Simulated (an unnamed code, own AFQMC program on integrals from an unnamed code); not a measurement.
# GeH₂O (singlet): quantum Monte Carlo beside coupled cluster, cc-pVDZ, part 2 of 2

unnamed code, Gaussian basis, and an in-house AFQMC program on its integrals; all values are calculated; cc-pVDZ, frozen cores. The steps go on from the part before.

### Step 10. Phaseless AFQMC, CISD trial on RHF

It reads the integrals that the CCSD(T) run on this determinant wrote.

On the command line:

```sh
> afqmc ham --method phaseless --trial cisd --walkers 60 --populations 1 --least-time 40 --time-step 0.005 --steps-per-block 50 --equilibration-blocks 28 --max-blocks 300 --target-error 0.00042 --factor-cut 1e-05 --seed 4049 --release-times 0.24,0.51,0.99,1.62,2.4 --release-step 0.03 --release-every 4 --taylor-order 6
```

Standard output:

```text
orbitals 36  electrons 6 6  factors 285 of 542
reference energy -2151.35413297 Eh
CCSD correlation -0.29492997 Eh in 11 cycles, weight of the determinant in the CISD state 0.8782
energy of the start -2151.649063 Eh
 block  time / (1/Eh)  mean weight  energy / Eh
     1     0.250  1.0010  -2151.645916
     2     0.500  0.9987  -2151.648181
     3     0.750  1.0002  -2151.647933
     4     1.000  0.9996  -2151.651865
     5     1.250  0.9979  -2151.659466
     6     1.500  0.9993  -2151.658614
     7     1.750  0.9989  -2151.651152
     8     2.000  1.0012  -2151.656523
     9     2.250  1.0006  -2151.651519
    10     2.500  1.0001  -2151.650595
    17     4.250  1.0013  -2151.655092
    25     6.250  1.0008  -2151.660869
    33     8.250  1.0027  -2151.650659
    41    10.250  1.0011  -2151.651348
    49    12.250  1.0016  -2151.654008
    57    14.250  0.9997  -2151.657943
    65    16.250  1.0001  -2151.655393
    73    18.250  1.0016  -2151.653093
    81    20.250  1.0013  -2151.656744
    89    22.250  0.9972  -2151.655070
    97    24.250  1.0007  -2151.651634
   105    26.250  0.9968  -2151.666790
   113    28.250  1.0002  -2151.654562
   121    30.250  1.0013  -2151.654131
   129    32.250  1.0034  -2151.660249
   137    34.250  1.0002  -2151.656769
   145    36.250  1.0027  -2151.655108
   153    38.250  1.0002  -2151.661074
   161    40.250  0.9997  -2151.659945
   169    42.250  0.9980  -2151.648762
   177    44.250  1.0009  -2151.655114
   185    46.250  0.9978  -2151.662351
   193    48.250  1.0027  -2151.661238
   201    50.250  0.9976  -2151.650305
   209    52.250  0.9989  -2151.662158
   217    54.250  1.0010  -2151.656233
   225    56.250  0.9996  -2151.670082
   233    58.250  1.0004  -2151.677221
   241    60.250  0.9998  -2151.658554
   249    62.250  1.0014  -2151.659279
   257    64.250  0.9976  -2151.655130
   265    66.250  0.9958  -2151.650583
   273    68.250  1.0015  -2151.669836
   281    70.250  0.9997  -2151.655067
   289    72.250  0.9999  -2151.661045
   297    74.250  1.0002  -2151.663604
   305    76.250  1.0011  -2151.668005
   313    78.250  0.9992  -2151.653949
   321    80.250  0.9978  -2151.652715
blocks merged  error / Eh  count
     1  0.000427  300
     2  0.000506  150
     4  0.000595  75
     8  0.000643  37
    16  0.000627  18
    32  0.000750  9
released: time / (1/Eh)  energy / Eh  error  mean overlap
  0.24  -2151.658803  0.000606  0.9931
  0.51  -2151.658410  0.000660  0.9916
  0.99  -2151.659239  0.000650  0.9865
  1.62  -2151.658099  0.000796  0.9949
  2.40  -2151.657860  0.001190  1.0203
energy -2151.658097 +/- 0.000643 Eh
```

Hardware: 1 thread of Arm Neoverse N1, shared host.

Energy -58549.5996 ± 0.0175 eV. Caveats: constraint bias not in the error; error above the target.

### Step 11. Phaseless AFQMC, single-determinant trial on RHF

It reads the integrals that the CCSD(T) run on this determinant wrote.

On the command line:

```sh
> afqmc ham --method phaseless --trial hf --walkers 120 --populations 1 --least-time 40 --time-step 0.005 --steps-per-block 20 --equilibration-blocks 112 --max-blocks 600 --target-error 0.00126 --factor-cut 1e-05 --seed 3725 --taylor-order 6
```

Standard output:

```text
orbitals 36  electrons 6 6  factors 285 of 542
reference energy -2151.35413297 Eh
CCSD correlation -0.29492997 Eh in 11 cycles, weight of the determinant in the CISD state 0.8782
energy of the start -2151.354133 Eh
 block  time / (1/Eh)  mean weight  energy / Eh
     1     0.100  1.0030  -2151.433664
     2     0.200  1.0018  -2151.500487
     3     0.300  1.0035  -2151.531252
     4     0.400  1.0023  -2151.566547
     5     0.500  1.0026  -2151.595021
     6     0.600  1.0028  -2151.590700
     7     0.700  1.0035  -2151.638609
     8     0.800  0.9991  -2151.651910
     9     0.900  1.0019  -2151.661664
    10     1.000  1.0001  -2151.661788
    18     1.800  0.9991  -2151.634059
    35     3.500  0.9983  -2151.693341
    52     5.200  0.9994  -2151.647209
    69     6.900  0.9997  -2151.611514
    86     8.600  0.9987  -2151.683343
   103    10.300  1.0002  -2151.638300
   120    12.000  1.0001  -2151.676751
   137    13.700  1.0001  -2151.635185
   154    15.400  1.0010  -2151.633904
   171    17.100  1.0017  -2151.668714
   188    18.800  0.9998  -2151.652041
   205    20.500  0.9982  -2151.648921
   222    22.200  0.9991  -2151.655219
   239    23.900  1.0015  -2151.654980
   256    25.600  1.0003  -2151.674496
   273    27.300  1.0003  -2151.671035
   290    29.000  1.0024  -2151.654632
   307    30.700  1.0005  -2151.655828
   324    32.400  0.9992  -2151.674580
   341    34.100  1.0015  -2151.654718
   358    35.800  1.0011  -2151.673822
   375    37.500  1.0006  -2151.674437
   392    39.200  0.9993  -2151.638935
   409    40.900  0.9971  -2151.668495
   426    42.600  1.0011  -2151.696736
   443    44.300  1.0011  -2151.679242
   460    46.000  0.9987  -2151.626869
   477    47.700  1.0000  -2151.631190
   494    49.400  1.0013  -2151.654543
   511    51.100  0.9988  -2151.614272
   528    52.800  0.9985  -2151.657559
   545    54.500  0.9989  -2151.673311
   562    56.200  1.0000  -2151.662892
   579    57.900  1.0012  -2151.657687
   596    59.600  1.0002  -2151.632883
   613    61.300  0.9981  -2151.607477
   630    63.000  1.0006  -2151.712844
   647    64.700  0.9972  -2151.686021
   664    66.400  1.0016  -2151.698370
   681    68.100  1.0008  -2151.686911
   698    69.800  1.0007  -2151.657393
blocks merged  error / Eh  count
     1  0.001292  600
     2  0.001638  300
     4  0.002112  150
     8  0.002590  75
    16  0.003092  37
    32  0.003553  18
    64  0.003934  9
energy -2151.664929 +/- 0.003553 Eh
```

Hardware: 1 thread of Arm Neoverse N1, shared host.

Energy -58549.7854 ± 0.0967 eV. Caveats: constraint bias not in the error; error above the target.

### Step 12. Free-projection AFQMC, CISD trial on RHF

It reads the integrals that the CCSD(T) run on this determinant wrote.

On the command line:

```sh
> afqmc ham --method free --trial cisd --walkers 60 --time-step 0.03 --max-blocks 80 --target-error 0.00042 --factor-cut 1e-05 --seed 1961 --times 0,0.21,0.42,0.81,1.2,1.8,2.4,3 --taylor-order 8
```

Standard output:

```text
orbitals 36  electrons 6 6  factors 285 of 542
reference energy -2151.35413297 Eh
CCSD correlation -0.29492997 Eh in 11 cycles, weight of the determinant in the CISD state 0.8782
repeat  energy at the last time / Eh  error
    10  -2151.655750  0.001594
    20  -2151.656276  0.001623
    30  -2151.657510  0.001642
    40  -2151.657315  0.001295
    50  -2151.657609  0.001112
    60  -2151.657540  0.001003
    70  -2151.657359  0.000878
    80  -2151.657345  0.000800
time / (1/Eh)  energy / Eh  error  mean overlap
  0.00  -2151.649183  0.000622  1.1393
  0.21  -2151.654225  0.000559  1.1297
  0.42  -2151.656167  0.000393  1.1256
  0.81  -2151.657206  0.000437  1.1201
  1.20  -2151.657901  0.000539  1.1116
  1.80  -2151.657429  0.000616  1.1169
  2.40  -2151.657436  0.000656  1.1144
  3.00  -2151.657345  0.000800  1.1313
energy -2151.657345 +/- 0.000800 Eh
```

Hardware: 1 thread of Arm Neoverse N1, shared host.

Energy -58549.5791 ± 0.0218 eV. Caveats: remainder of the start not in the error; error above the target.

### Step 13. Phaseless AFQMC, CISD trial on RHF (settings varied)

It reads the integrals that the CCSD(T) run on this determinant wrote.

On the command line:

```sh
> afqmc ham --method phaseless --trial cisd --walkers 20 --populations 1 --least-time 40 --time-step 0.02 --steps-per-block 10 --equilibration-blocks 30 --max-blocks 300 --target-error 0.00084 --factor-cut 1e-05 --seed 5763 --taylor-order 4
```

Standard output:

```text
orbitals 36  electrons 6 6  factors 285 of 542
reference energy -2151.35413297 Eh
CCSD correlation -0.29492997 Eh in 11 cycles, weight of the determinant in the CISD state 0.8782
energy of the start -2151.649063 Eh
 block  time / (1/Eh)  mean weight  energy / Eh
     1     0.200  0.9978  -2151.644748
     2     0.400  0.9997  -2151.652304
     3     0.600  1.0235  -2151.646758
     4     0.800  0.9809  -2151.648180
     5     1.000  0.9835  -2151.650537
     6     1.200  0.9998  -2151.645580
     7     1.400  1.0115  -2151.667531
     8     1.600  0.9773  -2151.666040
     9     1.800  0.9985  -2151.661702
    10     2.000  0.9942  -2151.683271
    13     2.600  1.0041  -2151.660488
    19     3.800  1.0015  -2151.649291
    25     5.000  0.9938  -2151.650400
    31     6.200  1.0081  -2151.651272
    37     7.400  0.9989  -2151.649105
    43     8.600  1.0060  -2151.646538
    49     9.800  1.0000  -2151.645810
    55    11.000  0.9893  -2151.651739
    61    12.200  1.0067  -2151.648530
    67    13.400  0.9975  -2151.661067
    73    14.600  1.0135  -2151.662849
    79    15.800  0.9877  -2151.657247
    85    17.000  1.0004  -2151.654222
    91    18.200  0.9824  -2151.651965
    97    19.400  1.0168  -2151.659147
   103    20.600  0.9941  -2151.662686
   109    21.800  1.0053  -2151.654485
   115    23.000  0.9928  -2151.664826
   121    24.200  0.9935  -2151.669475
   127    25.400  0.9912  -2151.658164
   133    26.600  0.9878  -2151.671456
   139    27.800  0.9956  -2151.658421
   145    29.000  0.9639  -2151.655371
   151    30.200  0.9772  -2151.651308
   157    31.400  1.0013  -2151.658620
   163    32.600  1.0055  -2151.657377
   169    33.800  1.0169  -2151.664139
   175    35.000  0.9991  -2151.656724
   181    36.200  1.0104  -2151.654261
   187    37.400  1.0060  -2151.665350
   193    38.600  0.9977  -2151.660620
   199    39.800  1.0063  -2151.650909
   205    41.000  1.0167  -2151.659350
   211    42.200  0.9982  -2151.669151
   217    43.400  0.9844  -2151.644459
   223    44.600  1.0094  -2151.649381
   229    45.800  1.0156  -2151.654030
   235    47.000  0.9970  -2151.655090
   241    48.200  0.9974  -2151.650778
   247    49.400  0.9708  -2151.653476
blocks merged  error / Eh  count
     1  0.000531  220
     2  0.000651  110
     4  0.000728  55
     8  0.000813  27
    16  0.000939  13
energy -2151.655417 +/- 0.000813 Eh
```

Hardware: 1 thread of Arm Neoverse N1, shared host.

Energy -58549.5266 ± 0.0221 eV. Caveats: constraint bias not in the error.

### Step 14. UHF

Input file in.yaml:

```yaml
crystal:
  periodic: [false, false, false]
  atoms:
    - {symbol: Ge, position_ang: [0.000000, -0.045054, 0.336205]}
    - {symbol: O, position_ang: [0.000000, 0.151798, -1.443563]}
    - {symbol: H, position_ang: [0.000000, 1.535873, 0.576619]}
    - {symbol: H, position_ang: [0.000000, -0.698502, -1.891995]}
basis:
  gaussian: {orbitals: cc-pVDZ}
magnetization: {spin_polarized: true, initial_magnetization: 0}
hamiltonian: {xc: hf}
output: {orbitals: {seedname: orbitals}}
```

On the command line:

```sh
> dft run in.yaml --threads 1 --pin off --events-out ev --progress --plain --max-ram 1843MiB
```

Standard output:

```text
Functional definition: HF
  name "HF"
  cite "Fock, Z. Phys. 61, 126 (1930) doi:10.1007/BF01340294"
  parent pbe
  exchange = exact_x
  correlation = 0
542 factors; integrals over basis functions are off by at most 1.4e-3 eV
mean field evaluation 1: about -58539.0262 eV, gradient 2.4e1 eV
mean field evaluation 2: about -58539.0293 eV, gradient 2.4e1 eV
mean field evaluation 4: about -58541.3090 eV, gradient 1.3e0 eV
mean field evaluation 8: about -58541.3283 eV, gradient 9.9e-4 eV
mean field evaluation 16: about -58540.9294 eV, gradient 2.2e0 eV
mean field evaluation 32: about -58533.4419 eV, gradient 9.1e0 eV
mean field -58541.32826422 eV, -2151.3541329727 hartree, gradient 4.8e-6 eV, S^2 0.000000; 0 other end points of the search recorded, 0 dependent functions left out
reference -58541.32826422 eV, -2151.3541329727 hartree; 21, 21 occupied and 30, 30 virtual orbitals, 542 factors
Total energy: -58541.32826422 eV, -2151.3541329727 hartree
```

It took 1.6 s on 1 thread of Arm Neoverse N1, shared host.

From the report: ⟨S²⟩ of the determinant 0.000 (pure singlet: 0.00).

### Step 15. AFQMC on the ladder

On the RHF determinant, counted from CCSD(T) (a yardstick, not exact):

```csv
level,energy (eV),from CCSD(T) (meV),statistical error (meV)
HF,-58541.3283,+8230.2,
MP2,-58548.7800,+778.5,
CCSD,-58549.3537,+204.7,
CCSD(T),-58549.5584,0.0,
"Phaseless AFQMC, CISD trial, step 0.005, 60 walkers",-58549.5996,-41.1,17.5
"Phaseless AFQMC, single-determinant trial, step 0.005, 120 walkers",-58549.7854,-227.0,96.7
"Free-projection AFQMC, CISD trial, step 0.03, 60 walkers",-58549.5791,-20.7,21.8
"Phaseless AFQMC, CISD trial, step 0.02, 20 walkers",-58549.5266,+31.8,22.1
```

The functionals' totals stand on their own zeros and serve differences with other points: PBE -58585.961 eV; r2SCAN -58595.320 eV; PBE0 -58587.327 eV; B3LYP -58598.066 eV; wB97M-V -58592.908 eV; B2PLYP -58583.611 eV.

### Step 16. What came out

What follows sums up all 2 parts.

```
                                                     quantity              value
              Phaseless AFQMC, CISD trial on RHF from CCSD(T)   -41.1 ± 17.5 meV
Phaseless AFQMC, single-determinant trial on RHF from CCSD(T)  -227.0 ± 96.7 meV
        Free-projection AFQMC, CISD trial on RHF from CCSD(T)   -20.7 ± 21.8 meV
```

**Reading.** On RHF the phaseless walk with the CISD trial lies -41.1 meV from CCSD(T), within three error bars. Free projection has no constraint; at the last time it gives -20.7 ± 21.8 meV. Error bars are statistical and leave out the constraint, the time step and what remains of the start.
